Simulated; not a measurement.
# K2PtCl4: normal modes, part 2 of 3

Aim: for K2PtCl4, relax the cell and get the zone-centre phonons.

DFT PBE, scalar-relativistic, plane waves, PAW. Earlier steps stand in the parts before.

### Step 3. Full relaxation

Input file input.yaml:

```yaml
crystal:
  lattice:
    - [7.024, 0.0, 0.0]
    - [0.0, 7.024, 0.0]
    - [0.0, 0.0, 4.147]
  atoms:
    - { symbol: K, position: [0.0, 0.5, 0.5] }
    - { symbol: K, position: [0.5, 0.0, 0.5] }
    - { symbol: Pt, position: [0.0, 0.0, 0.0] }
    - { symbol: Cl, position: [0.2323, 0.2323, 0.0] }
    - { symbol: Cl, position: [0.7677, 0.2323, 0.0] }
    - { symbol: Cl, position: [0.7677, 0.7677, 0.0] }
    - { symbol: Cl, position: [0.2323, 0.7677, 0.0] }
basis:
  ecutwfc: 420
kpoints:
  mp_grid: { grid: [4, 4, 8] }
hamiltonian:
  xc: pbe
scf:
  occupations: { method: gaussian, width: 0.02 }
output:
  forces: true
  stress: true
  eigenvalues: true
  write_density: true
  write_potential: true
  elf: true
  volumetric_format: npy
relax:
  adjacent_minimum: "off"
  f_tol: 0.005
  max_steps: 80
  cell: { stress_tol: 0.05 }
```

Run with:

```console
dft run input.yaml --threads 2 --pin off --max-ram 5120MiB --backend cpu --events-out ev --progress --plain --runs-dir out
```

The log of the run:

```text
Warning: RAYON_NUM_THREADS=2 ignored (pool sized by the plan → 2); use --threads N
Engine: dft, x86_64-unknown-linux-gnu
Pseudopotentials: kind: paw
Pseudopotential: K, paw, valence charge 9, recommended cutoff 420 eV (normal), K.paw
Pseudopotential: Pt, paw, valence charge 18, recommended cutoff 420 eV (normal), Pt.paw
Pseudopotential: Cl, paw, valence charge 7, recommended cutoff 420 eV (normal), Cl.paw
Functional definition: PBE
  parameter kappa = 0.804
  parameter beta = 0.06672455060314922
  exchange = pbe_x(kappa = kappa, mu = beta*pi^2/3)
  correlation = pbe_c(beta = beta)
Crystal: 7 atoms, lattice volume = 204.599 Å³
Basis set: ecut = 420 eV, 4009 PW (Γ), exchange–correlation on 96×96×60 points (8 copies of the dense FFT grid, shifted against one another)
Bands: 39, of which v1, the nominal top of the filled ones, is band 32 counted from 1 (31 counted from 0)
Symmetry: 16 space group operations
Space group: P4/mmm (ITA 123), of the structure as read, at distance tolerance 5.9e-5 Å
k-points: 30 of 128
Non-local potential: K, projectors of the file, l = 0: 3, l = 1: 2, l = 2: 2
Non-local potential: Pt, projectors of the file, l = 0: 3, l = 1: 2, l = 2: 2, l = 3: 1
Non-local potential: Cl, projectors of the file, l = 0: 2, l = 1: 2, l = 2: 2
PAW form: soft (Blöchl's): semilocal exchange-correlation on the pseudo side does not see the compensation charge
PAW one-centre angular grid: K, 110 points (default); XC on 64 Gauss nodes
PAW one-centre angular grid: Pt, 590 points (default); XC on 64 Gauss nodes
PAW one-centre angular grid: Cl, 110 points (default); XC on 64 Gauss nodes
Initial density: superposition of atomic densities (neutral atoms: chi_scale 0, normalization atom), corrected by the library's trained network
Initial wavefunctions: pseudopotential atomic-orbital guess
Functional: x = pbe(κ = 0.804, μ = 0.2195149727645171), c = pbe(β = 0.06672455060314922)
SCF iter   1: F=—  HF=-19926.038053 eV  |F-HF|=—  |Δ(HF+E_count)|=         —  Δρ=1.03e-3  dr2=2.27e-3  ethr=1.77e-3  ⟨swp⟩=8.0  Hψ=5223  notcnv=0  defer=2
preconditioner: auto → Resta (q_TF=auto, 2.248 Å⁻¹)  ε∞=3.3  [insulator: Δε(μ)=1.854 eV  Ē_g=12.376 eV  σ=0.020 eV  W_gap=1.00  n_scr=38 (ndim 8)  ℏωp=18.7 eV  f_vac=0.145  D(μ)=0.00/eV (n_scr^D=0)  ε∞_Penn≈3.3]
SCF iter   2: F=—  HF=-19926.040104 eV  |F-HF|=—  |Δ(HF+E_count)|=   2.05e-3  Δρ=5.80e-4  dr2=4.05e-4  ethr=3.55e-6  ⟨swp⟩=2.6  Hψ=2667  notcnv=0  defer=59
SCF iter   3: F=—  HF=-19926.040238 eV  |F-HF|=—  |Δ(HF+E_count)|=   1.34e-4  Δρ=3.18e-4  dr2=7.73e-5  ethr=6.33e-7  ⟨swp⟩=2.0  Hψ=1620  notcnv=0  defer=59
SCF iter   4: F=—  HF=-19926.040333 eV  |F-HF|=—  |Δ(HF+E_count)|=   9.44e-5  Δρ=4.02e-5  dr2=3.37e-6  ethr=1.21e-7  ⟨swp⟩=2.0  Hψ=2006  notcnv=0  defer=59
SCF iter   5: F=—  HF=-19926.040335 eV  |F-HF|=—  |Δ(HF+E_count)|=   2.73e-6  Δρ=1.54e-5  dr2=6.93e-7  ethr=5.26e-9  ⟨swp⟩=2.0  Hψ=1544  notcnv=0  defer=59
SCF iter   6: F=-19926.040336 eV  HF=-19926.040336 eV  |F-HF|=1.63e-8  |Δ(HF+E_count)|=   4.67e-7  Δρ=4.00e-6  dr2=6.00e-8  ethr=1.56e-10  ⟨swp⟩=12.9  Hψ=8745  notcnv=0
SCF 1 converged in 6 iterations: F = -19926.040336 eV  dr2 = 6.00e-8
relax step   1: F+E_penalty+E_count = -19926.04033584 eV  Δ(F+E_penalty+E_count) = +0.000e0 eV  max|allowed force component| = 1.498e-1 eV/Å  Δτ_max = 0.0000 Å  P = +1.256 GPa  Ω = 204.599 Å³  (6 SCF iters, dr2 threshold 1.00e-7 eV, accepted)
Crystal: 7 atoms, lattice volume = 210.991 Å³
Basis set: ecut = 420 eV, 4107 PW (Γ), exchange–correlation on 96×96×60 points (8 copies of the dense FFT grid, shifted against one another)
Initial density: handed on by an earlier stage of this run
Initial wavefunctions: those handed on with the density
iter 1 solved again at ethr=7.75e-6 eV; its pass at ethr=3.10e-3 eV (dr2=4.96e-3 eV) is discarded
SCF iter   1: F=—  HF=-19926.071225 eV  |F-HF|=—  |Δ(HF+E_count)|=         —  Δρ=1.18e-3  dr2=5.50e-3  ethr=7.75e-6  ⟨swp⟩=2.8  Hψ=5626  notcnv=0
preconditioner: auto → Resta (q_TF=auto, 2.236 Å⁻¹)  ε∞=3.3  [insulator: Δε(μ)=1.813 eV  Ē_g=12.269 eV  σ=0.020 eV  W_gap=1.00  n_scr=38 (ndim 8)  ℏωp=18.4 eV  f_vac=0.156  D(μ)=0.00/eV (n_scr^D=0)  ε∞_Penn≈3.3]
SCF iter   2: F=—  HF=-19926.069624 eV  |F-HF|=—  |Δ(HF+E_count)|=   1.60e-3  Δρ=6.11e-4  dr2=1.63e-3  ethr=7.75e-6  ⟨swp⟩=2.8  Hψ=1898  notcnv=0
SCF iter   3: F=—  HF=-19926.069005 eV  |F-HF|=—  |Δ(HF+E_count)|=   6.20e-4  Δρ=3.61e-4  dr2=5.70e-4  ethr=2.55e-6  ⟨swp⟩=2.1  Hψ=1996  notcnv=0
SCF iter   4: F=—  HF=-19926.068761 eV  |F-HF|=—  |Δ(HF+E_count)|=   2.43e-4  Δρ=1.06e-4  dr2=4.98e-5  ethr=8.91e-7  ⟨swp⟩=2.0  Hψ=1635  notcnv=0
SCF iter   5: F=—  HF=-19926.068747 eV  |F-HF|=—  |Δ(HF+E_count)|=   1.42e-5  Δρ=3.01e-5  dr2=3.11e-6  ethr=7.78e-8  ⟨swp⟩=2.4  Hψ=1780  notcnv=0
SCF iter   6: F=-19926.068746 eV  HF=-19926.068746 eV  |F-HF|=1.71e-7  |Δ(HF+E_count)|=   8.33e-7  Δρ=7.99e-6  dr2=1.97e-7  ethr=1.09e-9  ⟨swp⟩=11.6  Hψ=8608  notcnv=0
SCF 2 converged in 6 iterations: F = -19926.068746 eV  dr2 = 1.97e-7
relax step   2: F+E_penalty+E_count = -19926.06874594 eV  Δ(F+E_penalty+E_count) = -2.841e-2 eV  max|allowed force component| = 1.042e-3 eV/Å  Δτ_max = 0.0043 Å  P = +0.333 GPa  Ω = 210.991 Å³  energy of the carried Pulay correction = -4.028e-4 eV  (6 SCF iters, dr2 threshold 7.00e-7 eV, accepted)
Crystal: 7 atoms, lattice volume = 216.109 Å³
Basis set: ecut = 420 eV, 4187 PW (Γ), exchange–correlation on 96×96×60 points (8 copies of the dense FFT grid, shifted against one another)
iter 1 solved again at ethr=5.70e-6 eV; its pass at ethr=3.10e-3 eV (dr2=3.65e-3 eV) is discarded
SCF iter   1: F=—  HF=-19926.076125 eV  |F-HF|=—  |Δ(HF+E_count)|=         —  Δρ=1.21e-3  dr2=3.84e-3  ethr=5.70e-6  ⟨swp⟩=2.9  Hψ=5719  notcnv=0
preconditioner: auto → Resta (q_TF=auto, 2.227 Å⁻¹)  ε∞=3.2  [insulator: Δε(μ)=1.827 eV  Ē_g=12.224 eV  σ=0.020 eV  W_gap=1.00  n_scr=38 (ndim 8)  ℏωp=18.2 eV  f_vac=0.165  D(μ)=0.00/eV (n_scr^D=0)  ε∞_Penn≈3.2]
SCF iter   2: F=—  HF=-19926.075044 eV  |F-HF|=—  |Δ(HF+E_count)|=   1.08e-3  Δρ=6.28e-4  dr2=1.23e-3  ethr=5.70e-6  ⟨swp⟩=3.0  Hψ=1903  notcnv=0
SCF iter   3: F=—  HF=-19926.074531 eV  |F-HF|=—  |Δ(HF+E_count)|=   5.13e-4  Δρ=2.05e-4  dr2=1.88e-4  ethr=1.92e-6  ⟨swp⟩=2.1  Hψ=1994  notcnv=0
SCF iter   4: F=—  HF=-19926.074438 eV  |F-HF|=—  |Δ(HF+E_count)|=   9.36e-5  Δρ=1.29e-4  dr2=6.90e-5  ethr=2.93e-7  ⟨swp⟩=2.0  Hψ=2100  notcnv=0
SCF iter   5: F=—  HF=-19926.074421 eV  |F-HF|=—  |Δ(HF+E_count)|=   1.62e-5  Δρ=2.90e-5  dr2=3.32e-6  ethr=1.08e-7  ⟨swp⟩=2.0  Hψ=1456  notcnv=0
SCF iter   6: F=-19926.074420 eV  HF=-19926.074420 eV  |F-HF|=1.64e-7  |Δ(HF+E_count)|=   1.15e-6  Δρ=6.17e-6  dr2=1.74e-7  ethr=6.89e-10  ⟨swp⟩=9.2  Hψ=8482  notcnv=0
SCF 3 converged in 6 iterations: F = -19926.074420 eV  dr2 = 1.74e-7
relax step   3: F+E_penalty+E_count = -19926.07442007 eV  Δ(F+E_penalty+E_count) = -5.674e-3 eV  max|allowed force component| = 4.816e-3 eV/Å  Δτ_max = 0.0139 Å  P = +0.038 GPa  Ω = 216.109 Å³  energy of the carried Pulay correction = -7.166e-4 eV  (6 SCF iters, dr2 threshold 4.41e-7 eV, accepted)
Crystal: 7 atoms, lattice volume = 216.610 Å³
Basis set: ecut = 420 eV, 4227 PW (Γ), exchange–correlation on 96×96×60 points (8 copies of the dense FFT grid, shifted against one another)
iter 1 solved again at ethr=1.30e-7 eV; its pass at ethr=3.10e-3 eV (dr2=8.35e-5 eV) is discarded
SCF iter   1: F=—  HF=-19926.074634 eV  |F-HF|=—  |Δ(HF+E_count)|=         —  Δρ=1.68e-4  dr2=9.90e-5  ethr=1.30e-7  ⟨swp⟩=3.0  Hψ=5914  notcnv=0
preconditioner: auto → Resta (q_TF=auto, 2.227 Å⁻¹)  ε∞=3.2  [insulator: Δε(μ)=1.839 eV  Ē_g=12.221 eV  σ=0.020 eV  W_gap=1.00  n_scr=38 (ndim 8)  ℏωp=18.2 eV  f_vac=0.164  D(μ)=0.00/eV (n_scr^D=0)  ε∞_Penn≈3.2]
SCF iter   2: F=—  HF=-19926.074566 eV  |F-HF|=—  |Δ(HF+E_count)|=   6.85e-5  Δρ=8.15e-5  dr2=1.65e-5  ethr=1.30e-7  ⟨swp⟩=2.0  Hψ=1715  notcnv=0
SCF iter   3: F=—  HF=-19926.074554 eV  |F-HF|=—  |Δ(HF+E_count)|=   1.20e-5  Δρ=3.87e-5  dr2=4.84e-6  ethr=2.58e-8  ⟨swp⟩=2.6  Hψ=1968  notcnv=0
SCF iter   4: F=—  HF=-19926.074555 eV  |F-HF|=—  |Δ(HF+E_count)|=   1.29e-6  Δρ=9.12e-6  dr2=3.76e-7  ethr=7.57e-9  ⟨swp⟩=2.3  Hψ=1820  notcnv=0
SCF iter   5: F=—  HF=-19926.074555 eV  |F-HF|=—  |Δ(HF+E_count)|=   1.04e-7  Δρ=2.37e-6  dr2=2.12e-8  ethr=5.88e-10  ⟨swp⟩=2.5  Hψ=1769  notcnv=0
SCF iter   6: F=-19926.074555 eV  HF=-19926.074555 eV  |F-HF|=9.90e-10  |Δ(HF+E_count)|=   4.83e-9  Δρ=5.21e-7  dr2=1.25e-9  ethr=2.06e-11  ⟨swp⟩=8.1  Hψ=6813  notcnv=0
SCF 4 converged in 6 iterations: F = -19926.074555 eV  dr2 = 1.25e-9
relax step   4: F+E_penalty+E_count = -19926.07455471 eV  Δ(F+E_penalty+E_count) = -1.346e-4 eV  max|allowed force component| = 1.082e-3 eV/Å  Δτ_max = 0.0009 Å  P = -0.006 GPa  Ω = 216.610 Å³  energy of the carried Pulay correction = -7.469e-4 eV  (6 SCF iters, dr2 threshold 1.32e-8 eV, accepted)
Initial wavefunctions: pseudopotential atomic-orbital guess (no wavefunctions were taken with the density)
iter 1 solved again at ethr=3.98e-7 eV; its pass at ethr=3.10e-3 eV (dr2=2.55e-4 eV) is discarded
SCF iter   1: F=—  HF=-19926.075048 eV  |F-HF|=—  |Δ(HF+E_count)|=         —  Δρ=6.18e-5  dr2=9.94e-7  ethr=3.98e-7  ⟨swp⟩=3.3  Hψ=8527  notcnv=0
SCF iter   2: F=—  HF=-19926.075230 eV  |F-HF|=—  |Δ(HF+E_count)|=   1.82e-4  Δρ=3.04e-5  dr2=2.17e-7  ethr=1.55e-9  ⟨swp⟩=2.1  Hψ=2248  notcnv=0
SCF iter   3: F=—  HF=-19926.075267 eV  |F-HF|=—  |Δ(HF+E_count)|=   3.77e-5  Δρ=3.68e-6  dr2=3.33e-8  ethr=3.40e-10  ⟨swp⟩=2.0  Hψ=2131  notcnv=0
SCF iter   4: F=—  HF=-19926.075268 eV  |F-HF|=—  |Δ(HF+E_count)|=   2.08e-7  Δρ=1.46e-6  dr2=1.20e-9  ethr=5.20e-11  ⟨swp⟩=2.0  Hψ=1614  notcnv=0
SCF iter   5: F=-19926.075268 eV  HF=-19926.075268 eV  |F-HF|=6.15e-10  |Δ(HF+E_count)|=   5.16e-8  Δρ=2.41e-7  dr2=6.89e-11  ethr=1.00e-12  ⟨swp⟩=5.0  Hψ=6427  notcnv=0
SCF 5 converged in 5 iterations: F = -19926.075268 eV  dr2 = 6.89e-11
relax step   5: F+E_penalty+E_count = -19926.07526764 eV  Δ(F+E_penalty+E_count) = -7.129e-4 eV  max|allowed force component| = 1.128e-3 eV/Å  Δτ_max = 0.0000 Å  P = -0.006 GPa  Ω = 216.610 Å³  stress off target by 1.75e-2 GPa  SCF on the basis re-selected at this cell (its energy is not comparable with the rows above)  (5 SCF iters)
basis re-selected at this cell: Δ(F+E_penalty+E_count) = -7.129e-4 eV, ΔP = +0.001 GPa vs the last step (what re-selecting the basis moved, of the pressure what is left beyond the Pulay correction that the steps carried, after the strain that the cell walked since its last selection, with what the two solves' SCF thresholds leave and, on support functions, any second-order correction that the steps lacked; it is no measure of the basis error at this ecutwfc). This SCF's stress stands 1.75e-2 GPa from its target on what of the cell is left free (relax.cell.stress_tol is 5.00e-2 GPa) and its largest allowed force component is 1.13e-3 eV/Å (relax.f_tol is 5.00e-3 eV/Å): within both
WARN: The input density's exchange-correlation potential varies sharply where the density is thin. Do not read a vacuum level from v_tot or v_xc, or from such a field of the output density. On a cell that repeats whose density bears no net charge and no dipole along the vacuum's axis use v_es (v_loc + v_h of the components); under efield.dipole_correction with no amplitude use v_es + v_field, which holds any external_charges[].barrier, or the levels of the report's work_function block, which leave it out; under a non-zero efield.amplitude the vacuum is tilted and has no level; on a cell that repeats and bears such a dipole with no correction it is tilted too, and efield.dipole_correction with no amplitude gives each side of its ramp a level where efield: is served; in a cell that repeats whose density bears a net charge (total_charge, or a fill off its count) it is curved and has none; of a slab under crystal.periodic whose density bears no net charge use v_es, which has a level on each side, short of where the two are joined; of another it falls or rises all the way out and has none; of a slab beside external_charges read slab_vacuum_level instead, which it has where they leave it neutral. The grid or the basis barely resolves most such structure, and the values can differ between equally converged runs; as a rule a tighter scf.convergence.dr2_threshold does not remove it. Where the density itself ripples (under the LDA too) a higher basis.ecutwfc lessens it. The files hold the spikes' plane waves up to the density's cutoff. Files: v_tot and the like, and their columns of v_z.tsv (output.write_potential); v_xc and the like, and their columns of v_comp_z.tsv (output.write_potential_components); where files of the output density stand in their place, no point of their own thin density is over the threshold below, and this is of outcome.potential() and, of a run that writes arrays (npy), the arrays of these names. Measured: with its Gaussian average of σ = 0.25 Å subtracted twice, the exchange-correlation potential is over 0.1 eV at 131 of the grid points where the equally averaged density (valence and model cores) is under 1e-3 e/Å³, and 2.80 eV at the most among them, at an averaged density of 7.1e-4 e/Å³. See output.write_potential in the manual, Limitations
SCF converged after 5 iterations
Free energy (F): -19926.075268 eV
Harris-Foulkes:  -19926.075268 eV  (|F-HF|=6.15e-10)
Internal energy: -19926.075268 eV  (E = F + TS)
E sigma→0 (E₀):  -19926.075268 eV
Fermi energy:    3.739582 eV
--- Per-component energies (eV) ---
  E_band       = -775.968605
  E_kinetic    = 1790.503789
  E_local      = -6464.386879  (includes V_loc(G=0)·N_el)
  E_nonlocal   = 339.931687
  E_hartree    = 2505.957269
  E_xc         = -960.171210
  E_vxc        = -1119.904982  (∫ρ·V_xc dr)
  E_paw        = -13655.147972  (= ΣΔE_a)
  E_vpaw       = -334.026868  (= ΣTr[D̂ρ^β])
  E_aug_tail   = 0.000538  (compensation charges beyond the density's cutoff)
  E_ewald      = -3482.762490
  E_smearing   = -0.000000  (= −TS)
  E_closure    = -0.000000  (closes the sum)
  Σ components = -19926.075268   (vs F -19926.075268, Δ=0.00e0)
--- Forces (eV/Å), atoms counted from 1 ---
  atom   1  K      0.00000000     0.00000000     0.00000000
  atom   2  K      0.00000000     0.00000000     0.00000000
  atom   3  Pt     0.00000000     0.00000000     0.00000000
  atom   4  Cl    -0.00112829    -0.00112829     0.00000000
  atom   5  Cl     0.00112829    -0.00112829     0.00000000
  atom   6  Cl     0.00112829     0.00112829     0.00000000
  atom   7  Cl    -0.00112829     0.00112829     0.00000000
  max |Σ_I F_I| component: 2.60e-18 eV/Å
--- Stress (GPa, compression-positive) ---
       -0.017011       0.000000       0.000000
        0.000000      -0.017011       0.000000
        0.000000       0.000000       0.017490
  P = ⅓ Tr σ = -0.0055 GPa (-0.055 kbar)
--- Band table (eV; the first three rows and the last of 30) ---
  k-point 0: bands = ["-94.1225", "-48.7056", "-48.7056", "-47.7071", "-26.0430", "-26.0415", "-12.0297", "-11.5509", "-11.5509", "-11.4499", "-9.5464", "-9.5464", "-9.4964", "-9.4865", "-9.4420", "-9.4420", "-2.4066", "-1.8643", "-1.6149", "-0.5446", "-0.5446", "-0.0396", "-0.0396", "0.4856", "1.0612", "1.0686", "1.0686", "1.5179", "1.8514", "2.1447", "2.7651", "2.7651", "5.4528", "6.4591", "8.0327", "9.2547", "9.4479", "9.4479", "9.8405"]
  k-point 1: bands = ["-94.1225", "-48.7056", "-48.7056", "-47.7072", "-26.0422", "-26.0407", "-12.0335", "-11.5358", "-11.5358", "-11.4442", "-9.5435", "-9.5435", "-9.5050", "-9.4933", "-9.4563", "-9.4563", "-2.3918", "-1.8608", "-1.5802", "-0.5453", "-0.5453", "-0.0951", "-0.0951", "0.3235", "0.9717", "1.0611", "1.0611", "1.5289", "1.9873", "2.1659", "2.7388", "2.7388", "5.4566", "6.6357", "8.2143", "9.1597", "9.4180", "9.6292", "9.6292"]
  k-point 2: bands = ["-94.1225", "-48.7056", "-48.7056", "-47.7074", "-26.0402", "-26.0389", "-12.0427", "-11.4982", "-11.4982", "-11.4304", "-9.5491", "-9.5372", "-9.5372", "-9.4912", "-9.4912", "-9.4852", "-2.3559", "-1.8522", "-1.4966", "-0.5475", "-0.5475", "-0.2242", "-0.2242", "-0.0040", "0.7673", "1.0441", "1.0441", "1.5557", "2.2194", "2.2923", "2.6783", "2.6783", "5.4659", "7.0809", "8.1397", "8.7569", "9.5781", "9.9554", "9.9554"]
  k-point 29: bands = ["-94.1225", "-48.7056", "-48.7056", "-47.7078", "-26.0368", "-26.0368", "-11.9007", "-11.5069", "-11.5021", "-11.5021", "-9.5579", "-9.5444", "-9.5300", "-9.5154", "-9.5154", "-9.5112", "-2.1346", "-1.9557", "-1.2635", "-0.5401", "-0.5401", "-0.2015", "-0.2015", "-0.0293", "0.4645", "0.6327", "0.6327", "0.9221", "2.5431", "2.5431", "2.6208", "2.7868", "4.8045", "7.7109", "9.3457", "9.4397", "9.9299", "9.9299", "10.4878"]
--- Relaxed structure (4 steps of the walk, 4 accepted, 1 SCFs on fresh bases) ---
  F+E_penalty+E_count = -19926.07526764 eV   max|allowed force component| = 1.128e-3 eV/Å   (the final SCF, on the basis selected at the relaxed cell)
  cell:  # Å, volume = 216.6103 Å³
    - [7.132406520670175, 0.0, 0.0]
    - [0.0, 7.132406520670175, 0.0]
    - [0.0, 0.0, 4.25801219965043]
  atoms:
    - { symbol: K, position: [-1.5435680132196808e-20, 0.5, 0.5] }
    - { symbol: K, position: [0.5, 1.9845874455681622e-20, 0.5] }
    - { symbol: Pt, position: [-1.543568013219681e-20, 1.9845874455681622e-20, 0.0] }
    - { symbol: Cl, position: [0.23056375121533942, 0.23056375121533942, 0.0] }
    - { symbol: Cl, position: [0.7694362487846605, 0.23056375121533942, 0.0] }
    - { symbol: Cl, position: [0.7694362487846605, 0.7694362487846605, 0.0] }
    - { symbol: Cl, position: [0.23056375121533942, 0.7694362487846605, 0.0] }
```

It took 20 s on 2 threads of Intel Xeon 6975P-C (Granite Rapids), shared host; peak memory 0.63 GiB.

Step by step:

```csv
step,E - E(step 1) (eV/cell),largest force component (eV/Å),pressure (GPa),volume (Å³)
1,0.0000,0.1498,1.26,204.60
2,-0.0284,0.0010,0.33,210.99
3,-0.0341,0.0048,0.04,216.11
4,-0.0342,0.0011,-0.01,216.61
5,-0.0349,0.0011,-0.01,216.61
```

Step 1 is the start. Step 5 repeats the geometry before it on a plane-wave basis chosen anew for that cell, so its energy need not be comparable with the rows above.

|  | before | after | change |
| --- | --- | --- | --- |
| a (Å) | 7.024 | 7.132 | +1.5 % |
| b (Å) | 7.024 | 7.132 | +1.5 % |
| c (Å) | 4.147 | 4.258 | +2.7 % |
| volume (Å³/atom) | 29.23 | 30.94 | +5.9 % |
| shortest distance (Å) | 2.308 | 2.326 | +0.8 % |
| space group (0.01 Å) | P4/mmm | P4/mmm | same |

Forces and stress were held to the start's 16 operations: a distortion of lower symmetry was not tested.

Density in a lattice plane of the grid's cell (edges 7.13 and 7.13 Å, at 0.000 of the third edge), which holds Pt and Cl.

Ten even steps from '0' (0.00 e/Å³) to '9' (11.92 e/Å³):
```
752000000000000000000025
320000000000000000000002
000011110000000001111000
000010011000000011001000
000010011000000011001000
000011110000000001111000
000000000000000000000000
000000000000000000000000
000000000000000000000000
000000000000000000000000
000000000000000000000000
000000000000000000000000
000000000000000000000000
000011110000000001111000
000010011000000011001000
000010011000000011001000
000011110000000001111000
320000000000000000000002
752000000000000000000025
984100000000000000000148
```
Columns run along the first of these edges and rows up along the second, over one cell in 24 and 20 even steps from the bottom left corner. Atoms in the plane (fractional): Pt at (1.00, 0.00), Cl at (0.23, 0.23), Cl at (0.77, 0.23), Cl at (0.77, 0.77), Cl at (0.23, 0.77).

ELF in the same plane.

Ten even steps from '0' (0.00) to '9' (0.90):
```
764323333100000133332346
642368888630003688886324
323798899961016999889732
126884589971017998548862
027984489961016998448972
027999898741014789899972
016999987520002578999961
003688764210001246788630
000122211000000011222100
000000000000000000000000
000122211000000011222100
003688764210001246788630
016999987520002578999961
027999898741014789899972
027984489961016998448972
126884589971017998548862
323798899961016999889732
642368888630003688886324
764323333100000133332346
777521000000000000012577
```
Columns run along the first of these edges and rows up along the second, over one cell in 24 and 20 even steps from the bottom left corner. Atoms in the plane (fractional): Pt at (1.00, 0.00), Cl at (0.23, 0.23), Cl at (0.77, 0.23), Cl at (0.77, 0.77), Cl at (0.23, 0.77).

Both are smooth fields of the valence electrons: close to the nuclei they are not physical.

The highest ELF values outside the cores: 0.90 beside Cl, off the lines to its neighbours, 0.8 Å from Cl; 0.83 in the shell around Cl, 0.8 Å from Cl.

(Part 2 of 3 ends here.)
